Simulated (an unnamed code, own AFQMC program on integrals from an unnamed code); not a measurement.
# AlGeH (triplet): quantum Monte Carlo beside coupled cluster at angle Al2–Ge1–H3 = 180.0°, cc-pVDZ, part 2 of 2

unnamed code, Gaussian basis, and an in-house AFQMC program on its integrals; all values are calculated; cc-pVDZ, frozen cores.

**13. CCSD(T) on UHF**

The input, in.yaml:

```yaml
crystal:
  periodic: [false, false, false]
  atoms:
    - {symbol: Ge, position_ang: [0.000000, 0.000000, 0.253068]}
    - {symbol: Al, position_ang: [0.000000, 0.000000, -2.195645]}
    - {symbol: H, position_ang: [0.000000, 0.000000, 1.942577]}
basis:
  gaussian: {orbitals: cc-pVDZ}
magnetization: {spin_polarized: true, initial_magnetization: 2}
correlation: {method: ccsd_t, electrons: outside_noble_gas, hamiltonian_folder: ham}
```

Command:

```
dft run in.yaml --threads 1 --pin off --events-out ev --progress --plain --max-ram 1382MiB
```

The program printed (excerpt; [...] marks lines left out):

```text
Functional definition: HF
  name "HF"
  cite "Fock, Z. Phys. 61, 126 (1930) doi:10.1007/BF01340294"
  parent pbe
[...]
553 factors; integrals over basis functions are off by at most 1.2e-3 eV
[...]
mean field -63070.00041177 eV, -2317.7797647510 hartree, gradient 5.0e-6 eV, S^2 2.046902; 5 other end points of the search recorded, 0 dependent functions left out
determinant -63070.00041177 eV, -2317.7797647510 hartree, with singles and doubles -63073.85201512 eV, -2317.9213085631 hartree
determinant -63067.90723210 eV, -2317.7028418166 hartree, with singles and doubles -63071.83041370 eV, -2317.8470160812 hartree
determinant -63067.26266569 eV, -2317.6791544379 hartree, with singles and doubles -63070.51980975 eV, -2317.7988522744 hartree
determinant -63067.19168896 eV, -2317.6765460912 hartree, with singles and doubles -63070.96850896 eV, -2317.8153416663 hartree
19 core orbitals not correlated: weight in the atoms' cores, before any rotation towards them, 1.000 or more for the frozen orbitals, at most 0.000 for the correlated occupied ones
reference -63070.00041177 eV, -2317.7797647510 hartree; 5, 3 occupied and 26, 28 virtual orbitals, 553 factors
second order -2.94778688 eV of doubles, -0.00000000 eV of singles
cycle   1  -3.85135450 eV  change    2.5e-4 eV  update   1.1e-3
[...]
cycle   7  -3.85141230 eV  change   -5.8e-6 eV  update   5.0e-6
perturbative correction -0.14740981 eV, -0.0054172106 hartree
Total energy: -63073.99923389 eV, -2317.9267187531 hartree
```

It took 2.5 s on 1 thread of Intel Xeon Platinum 8488C (Sapphire Rapids), shared host.

From the report: ⟨S²⟩ of the determinant 2.047 (pure triplet: 2.00); correlation -3.9988 eV; T1 0.029; largest double amplitude 0.08.

This run also writes the integrals to the folder ham.

**14. CCSDT(Q) on UHF**

in.yaml, as its differences from that of step 13:

```diff
@@ -9,2 +9,2 @@
 magnetization: {spin_polarized: true, initial_magnetization: 2}
-correlation: {method: ccsd_t, electrons: outside_noble_gas, hamiltonian_folder: ham}
+correlation: {method: ccsdt_q, electrons: outside_noble_gas}
```

The command is unchanged.

The program printed (excerpt; [...] marks lines left out):

```text
Functional definition: HF
  name "HF"
  cite "Fock, Z. Phys. 61, 126 (1930) doi:10.1007/BF01340294"
  parent pbe
[...]
939 factors; integrals over basis functions are off by at most 2.6e-7 eV
[...]
mean field -63070.00044958 eV, -2317.7797661404 hartree, gradient 5.5e-6 eV, S^2 2.046903; 8 other end points of the search recorded, 0 dependent functions left out
determinant -63070.00044958 eV, -2317.7797661404 hartree, with singles and doubles -63073.85206036 eV, -2317.9213102256 hartree
determinant -63067.90727624 eV, -2317.7028434390 hartree, with singles and doubles -63071.83045335 eV, -2317.8470175384 hartree
determinant -63067.26271447 eV, -2317.6791562309 hartree, with singles and doubles -63070.51985654 eV, -2317.7988539940 hartree
determinant -63067.19173385 eV, -2317.6765477409 hartree, with singles and doubles -63070.96856840 eV, -2317.8153438508 hartree
determinant -63066.53693086 eV, -2317.6524841751 hartree, with singles and doubles -63070.66514449 eV, -2317.8041932276 hartree
19 core orbitals not correlated: weight in the atoms' cores, before any rotation towards them, 1.000 or more for the frozen orbitals, at most 0.000 for the correlated occupied ones
reference -63070.00044958 eV, -2317.7797661404 hartree; 5, 3 occupied and 26, 28 virtual orbitals, 939 factors
second order -2.94780986 eV of doubles, -0.00000000 eV of singles
cycle   1  -3.53904402 eV  change   -5.9e-1 eV  update   9.2e-2
[...]
cycle  18  -4.04067727 eV  change    5.1e-8 eV  update   6.2e-7
perturbative correction -0.00946515 eV, -0.0003478378 hartree
Total energy: -63074.05059200 eV, -2317.9286061291 hartree
```

Wall time 8 s (1 thread of Intel Xeon Platinum 8488C (Sapphire Rapids), shared host).

From the report: ⟨S²⟩ of the determinant 2.047 (pure triplet: 2.00); correlation -4.0501 eV; T1 0.033; largest double amplitude 0.09.

**15. Phaseless AFQMC, CISD trial on UHF**

It reads the integrals that the CCSD(T) run on this determinant wrote.

Command:

```
afqmc ham --method phaseless --trial cisd --walkers 60 --populations 1 --least-time 40 --time-step 0.005 --steps-per-block 50 --equilibration-blocks 28 --max-blocks 300 --target-error 0.00034 --factor-cut 1e-05 --start spin_pure --seed 69 --release-times 0.24,0.51,0.99,1.62,2.4 --release-step 0.03 --release-every 4 --taylor-order 6
```

The program printed:

```text
orbitals 31  electrons 5 3  factors 226 of 553
reference energy -2317.77976475 Eh
CCSD correlation -0.14153663 Eh in 12 cycles, weight of the determinant in the CISD state 0.8605
energy of the start -2317.920382 Eh
 block  time / (1/Eh)  mean weight  energy / Eh
     1     0.250  0.9996  -2317.919271
     2     0.500  0.9991  -2317.919545
     3     0.750  1.0005  -2317.920961
     4     1.000  1.0008  -2317.921841
     5     1.250  0.9991  -2317.922711
     6     1.500  1.0002  -2317.923428
     7     1.750  1.0011  -2317.923462
     8     2.000  0.9991  -2317.925558
     9     2.250  1.0003  -2317.924897
    10     2.500  1.0001  -2317.927073
    11     2.750  1.0001  -2317.928383
    16     4.000  1.0016  -2317.931636
    21     5.250  1.0007  -2317.928991
    26     6.500  1.0008  -2317.929738
    31     7.750  1.0003  -2317.930848
    36     9.000  1.0005  -2317.928903
    41    10.250  0.9994  -2317.929819
    46    11.500  1.0001  -2317.926316
    51    12.750  0.9991  -2317.929561
    56    14.000  0.9993  -2317.924713
    61    15.250  1.0012  -2317.926482
    66    16.500  0.9993  -2317.928751
    71    17.750  1.0013  -2317.929305
    76    19.000  0.9993  -2317.925164
    81    20.250  1.0003  -2317.924839
    86    21.500  1.0002  -2317.927686
    91    22.750  0.9997  -2317.934594
    96    24.000  1.0001  -2317.924670
   101    25.250  1.0001  -2317.924161
   106    26.500  0.9998  -2317.928458
   111    27.750  0.9991  -2317.930113
   116    29.000  1.0007  -2317.926152
   121    30.250  0.9996  -2317.925957
   126    31.500  0.9985  -2317.927649
   131    32.750  1.0005  -2317.926722
   136    34.000  0.9997  -2317.927825
   141    35.250  0.9994  -2317.928416
   146    36.500  0.9988  -2317.929835
   151    37.750  1.0001  -2317.926775
   156    39.000  0.9996  -2317.926983
   161    40.250  1.0004  -2317.930065
   166    41.500  1.0009  -2317.925056
   171    42.750  0.9989  -2317.926843
   176    44.000  1.0011  -2317.926076
   181    45.250  1.0002  -2317.922169
   186    46.500  0.9985  -2317.923575
   191    47.750  0.9993  -2317.929345
   196    49.000  0.9994  -2317.931947
   201    50.250  0.9993  -2317.925584
   206    51.500  0.9995  -2317.927677
   211    52.750  1.0007  -2317.930912
   216    54.000  1.0000  -2317.925750
blocks merged  error / Eh  count
     1  0.000181  190
     2  0.000237  95
     4  0.000314  47
     8  0.000328  23
    16  0.000326  11
released: time / (1/Eh)  energy / Eh  error  mean overlap
  0.24  -2317.927633  0.000432  1.0019
  0.51  -2317.927525  0.000369  1.0046
  0.99  -2317.927887  0.000315  1.0073
  1.62  -2317.928777  0.000389  0.9936
  2.40  -2317.928032  0.000363  1.0158
energy -2317.927591 +/- 0.000328 Eh
```

Hardware: 1 thread of Intel Xeon Platinum 8488C (Sapphire Rapids), shared host.

Energy -63074.0230 ± 0.0089 eV. Caveats: constraint bias not in the error.

**16. Phaseless AFQMC, single-determinant trial on UHF**

It reads the integrals that the CCSD(T) run on this determinant wrote.

Command:

```
afqmc ham --method phaseless --trial hf --walkers 120 --populations 1 --least-time 40 --time-step 0.005 --steps-per-block 20 --equilibration-blocks 112 --max-blocks 600 --target-error 0.00102 --factor-cut 1e-05 --start spin_pure --seed 7620 --taylor-order 6
```

The program printed:

```text
orbitals 31  electrons 5 3  factors 226 of 553
reference energy -2317.77976475 Eh
CCSD correlation -0.14153663 Eh in 12 cycles, weight of the determinant in the CISD state 0.8605
energy of the start -2317.780377 Eh
 block  time / (1/Eh)  mean weight  energy / Eh
     1     0.100  1.0003  -2317.796917
     2     0.200  1.0017  -2317.811067
     3     0.300  0.9998  -2317.825829
     4     0.400  1.0019  -2317.835075
     5     0.500  1.0007  -2317.845205
     6     0.600  1.0004  -2317.852373
     7     0.700  1.0011  -2317.861581
     8     0.800  1.0004  -2317.870068
     9     0.900  1.0000  -2317.872092
    10     1.000  0.9994  -2317.877660
    18     1.800  1.0006  -2317.902012
    35     3.500  1.0006  -2317.929491
    52     5.200  1.0007  -2317.930988
    69     6.900  0.9994  -2317.924589
    86     8.600  0.9995  -2317.927324
   103    10.300  1.0002  -2317.923036
   120    12.000  0.9999  -2317.922284
   137    13.700  0.9999  -2317.916587
   154    15.400  0.9992  -2317.919121
   171    17.100  1.0004  -2317.928864
   188    18.800  0.9993  -2317.950221
   205    20.500  1.0001  -2317.920640
   222    22.200  1.0009  -2317.923542
   239    23.900  0.9998  -2317.954130
   256    25.600  1.0016  -2317.935562
   273    27.300  1.0006  -2317.920735
   290    29.000  1.0004  -2317.919220
   307    30.700  1.0005  -2317.926601
   324    32.400  0.9999  -2317.912460
   341    34.100  1.0011  -2317.919796
   358    35.800  0.9989  -2317.925634
   375    37.500  1.0006  -2317.931215
   392    39.200  1.0012  -2317.917377
   409    40.900  0.9997  -2317.922463
   426    42.600  1.0004  -2317.934312
   443    44.300  1.0000  -2317.930965
   460    46.000  1.0016  -2317.991149
   477    47.700  0.9994  -2317.916040
   494    49.400  0.9962  -2317.929558
   511    51.100  1.0010  -2317.929097
   528    52.800  1.0001  -2317.925260
   545    54.500  1.0001  -2317.912358
   562    56.200  1.0008  -2317.911593
   579    57.900  0.9998  -2317.938961
   596    59.600  1.0017  -2317.927616
   613    61.300  1.0000  -2317.925910
   630    63.000  1.0010  -2317.929091
   647    64.700  1.0010  -2317.935286
   664    66.400  1.0014  -2317.957069
   681    68.100  1.0015  -2317.925799
   698    69.800  0.9994  -2317.931870
blocks merged  error / Eh  count
     1  0.000538  600
     2  0.000731  300
     4  0.000991  150
     8  0.001294  75
    16  0.001688  37
    32  0.001725  18
    64  0.002017  9
energy -2317.930037 +/- 0.001725 Eh
```

Energy -63074.0895 ± 0.0469 eV. Caveats: constraint bias not in the error; error above the target.

**17. Free-projection AFQMC, CISD trial on UHF**

It reads the integrals that the CCSD(T) run on this determinant wrote.

Command:

```
afqmc ham --method free --trial cisd --walkers 60 --time-step 0.03 --max-blocks 80 --target-error 0.00034 --factor-cut 1e-05 --seed 806 --times 0,0.3,0.6,1.2,1.8,2.4,3.6,4.8,6 --taylor-order 8
```

The program printed:

```text
orbitals 31  electrons 5 3  factors 226 of 553
reference energy -2317.77976475 Eh
CCSD correlation -0.14153663 Eh in 12 cycles, weight of the determinant in the CISD state 0.8605
repeat  energy at the last time / Eh  error
    10  -2317.928942  0.001624
    20  -2317.928565  0.001028
    30  -2317.928314  0.000754
    40  -2317.928714  0.000664
    50  -2317.928357  0.000522
    60  -2317.928516  0.000481
    70  -2317.928653  0.000437
    80  -2317.928560  0.000402
time / (1/Eh)  energy / Eh  error  mean overlap
  0.00  -2317.921266  0.000077  1.1616
  0.30  -2317.923795  0.000115  1.1590
  0.60  -2317.925235  0.000122  1.1638
  1.20  -2317.926690  0.000153  1.1701
  1.80  -2317.927368  0.000200  1.1738
  2.40  -2317.927553  0.000203  1.1835
  3.60  -2317.927721  0.000223  1.2254
  4.80  -2317.928179  0.000313  1.2185
  6.00  -2317.928560  0.000402  1.1822
energy -2317.928560 +/- 0.000402 Eh
```

Hardware: 1 thread of Intel Xeon Platinum 8488C (Sapphire Rapids), shared host.

Energy -63074.0493 ± 0.0109 eV. Caveats: remainder of the start not in the error.

**18. Free-projection AFQMC, first-order trial on UHF (settings varied)**

It reads the integrals that the CCSD(T) run on this determinant wrote.

Command:

```
afqmc ham --method free --trial mp1 --walkers 100 --time-step 0.08 --max-blocks 30 --target-error 0.00068 --factor-cut 0.001 --seed 9314 --times 0.0,0.16,0.4,0.8,1.2 --taylor-order 6
```

The program printed:

```text
orbitals 31  electrons 5 3  factors 144 of 553
reference energy -2317.77976475 Eh
CCSD correlation -0.14152831 Eh in 12 cycles, weight of the determinant in the CISD state 0.8605
repeat  energy at the last time / Eh  error
    10  -2317.926281  0.000775
    20  -2317.925995  0.000600
    30  -2317.926280  0.000440
time / (1/Eh)  energy / Eh  error  mean overlap
  0.00  -2317.921288  0.000246  1.1047
  0.16  -2317.922759  0.000292  1.0998
  0.40  -2317.924087  0.000304  1.0962
  0.80  -2317.925374  0.000385  1.0996
  1.20  -2317.926280  0.000440  1.1006
energy -2317.926280 +/- 0.000440 Eh
```

Hardware: 1 thread of Intel Xeon Platinum 8488C (Sapphire Rapids), shared host.

Energy -63073.9873 ± 0.0120 eV. Caveats: remainder of the start not in the error.

**19. All levels side by side**

On the ROHF determinant, counted from CCSDT(Q) (a yardstick, not exact):

| level | energy (eV) | from CCSDT(Q) (meV) | statistical error (meV) |
| --- | --- | --- | --- |
| HF | -63069.8414 | +4202.5 |  |
| MP2 | -63072.9668 | +1077.1 |  |
| CCSD | -63073.8422 | +201.7 |  |
| CCSD(T) | -63073.9937 | +50.2 |  |
| CCSDT(Q) | -63074.0439 | 0.0 |  |
| Phaseless AFQMC, CISD trial, step 0.005, 60 walkers | -63074.0055 | +38.4 | 8.9 |
| Phaseless AFQMC, single-determinant trial, step 0.005, 120 walkers | -63074.0138 | +30.1 | 31.7 |
| Free-projection AFQMC, first-order trial, step 0.08, 100 walkers | -63073.9809 | +63.0 | 9.0 |

On the UHF determinant, counted from CCSDT(Q) (a yardstick, not exact):

| level | energy (eV) | from CCSDT(Q) (meV) | statistical error (meV) |
| --- | --- | --- | --- |
| HF | -63070.0004 | +4050.2 |  |
| MP2 | -63072.9482 | +1102.4 |  |
| CCSD | -63073.8518 | +198.8 |  |
| CCSD(T) | -63073.9992 | +51.4 |  |
| CCSDT(Q) | -63074.0506 | 0.0 |  |
| Phaseless AFQMC, CISD trial, step 0.005, 60 walkers | -63074.0230 | +27.6 | 8.9 |
| Phaseless AFQMC, single-determinant trial, step 0.005, 120 walkers | -63074.0895 | -38.9 | 46.9 |
| Free-projection AFQMC, CISD trial, step 0.03, 60 walkers | -63074.0493 | +1.3 | 10.9 |
| Free-projection AFQMC, first-order trial, step 0.08, 100 walkers | -63073.9873 | +63.3 | 12.0 |

The functionals' totals stand on their own zeros and serve differences with other points: PBE -63116.181 eV; r2SCAN -63127.277 eV; PBE0 -63118.183 eV; B3LYP -63130.241 eV; wB97M-V -63124.790 eV; B2PLYP -63113.684 eV.

**20. Outcome**

What follows sums up all 2 parts.

| quantity | value |
| --- | --- |
| CCSD(T) on ROHF from CCSDT(Q) | +50.2 meV |
| Phaseless AFQMC, CISD trial on ROHF from CCSDT(Q) | +38.4 ± 8.9 meV |
| Phaseless AFQMC, single-determinant trial on ROHF from CCSDT(Q) | +30.1 ± 31.7 meV |
| CCSD(T) on UHF from CCSDT(Q) | +51.4 meV |
| Phaseless AFQMC, CISD trial on UHF from CCSDT(Q) | +27.6 ± 8.9 meV |
| Phaseless AFQMC, single-determinant trial on UHF from CCSDT(Q) | -38.9 ± 46.9 meV |
| Free-projection AFQMC, CISD trial on UHF from CCSDT(Q) | +1.3 ± 10.9 meV |

What this shows: On ROHF the phaseless walk with the CISD trial lies +38.4 meV from CCSDT(Q), 4 times its error bar. On UHF the phaseless walk with the CISD trial lies +27.6 meV from CCSDT(Q), 3 times its error bar. Free projection has no constraint; at the last time it gives +1.3 ± 10.9 meV, and from a start that isn't spin pure other spins can mix in. Error bars are statistical and leave out the constraint, the time step and what remains of the start.
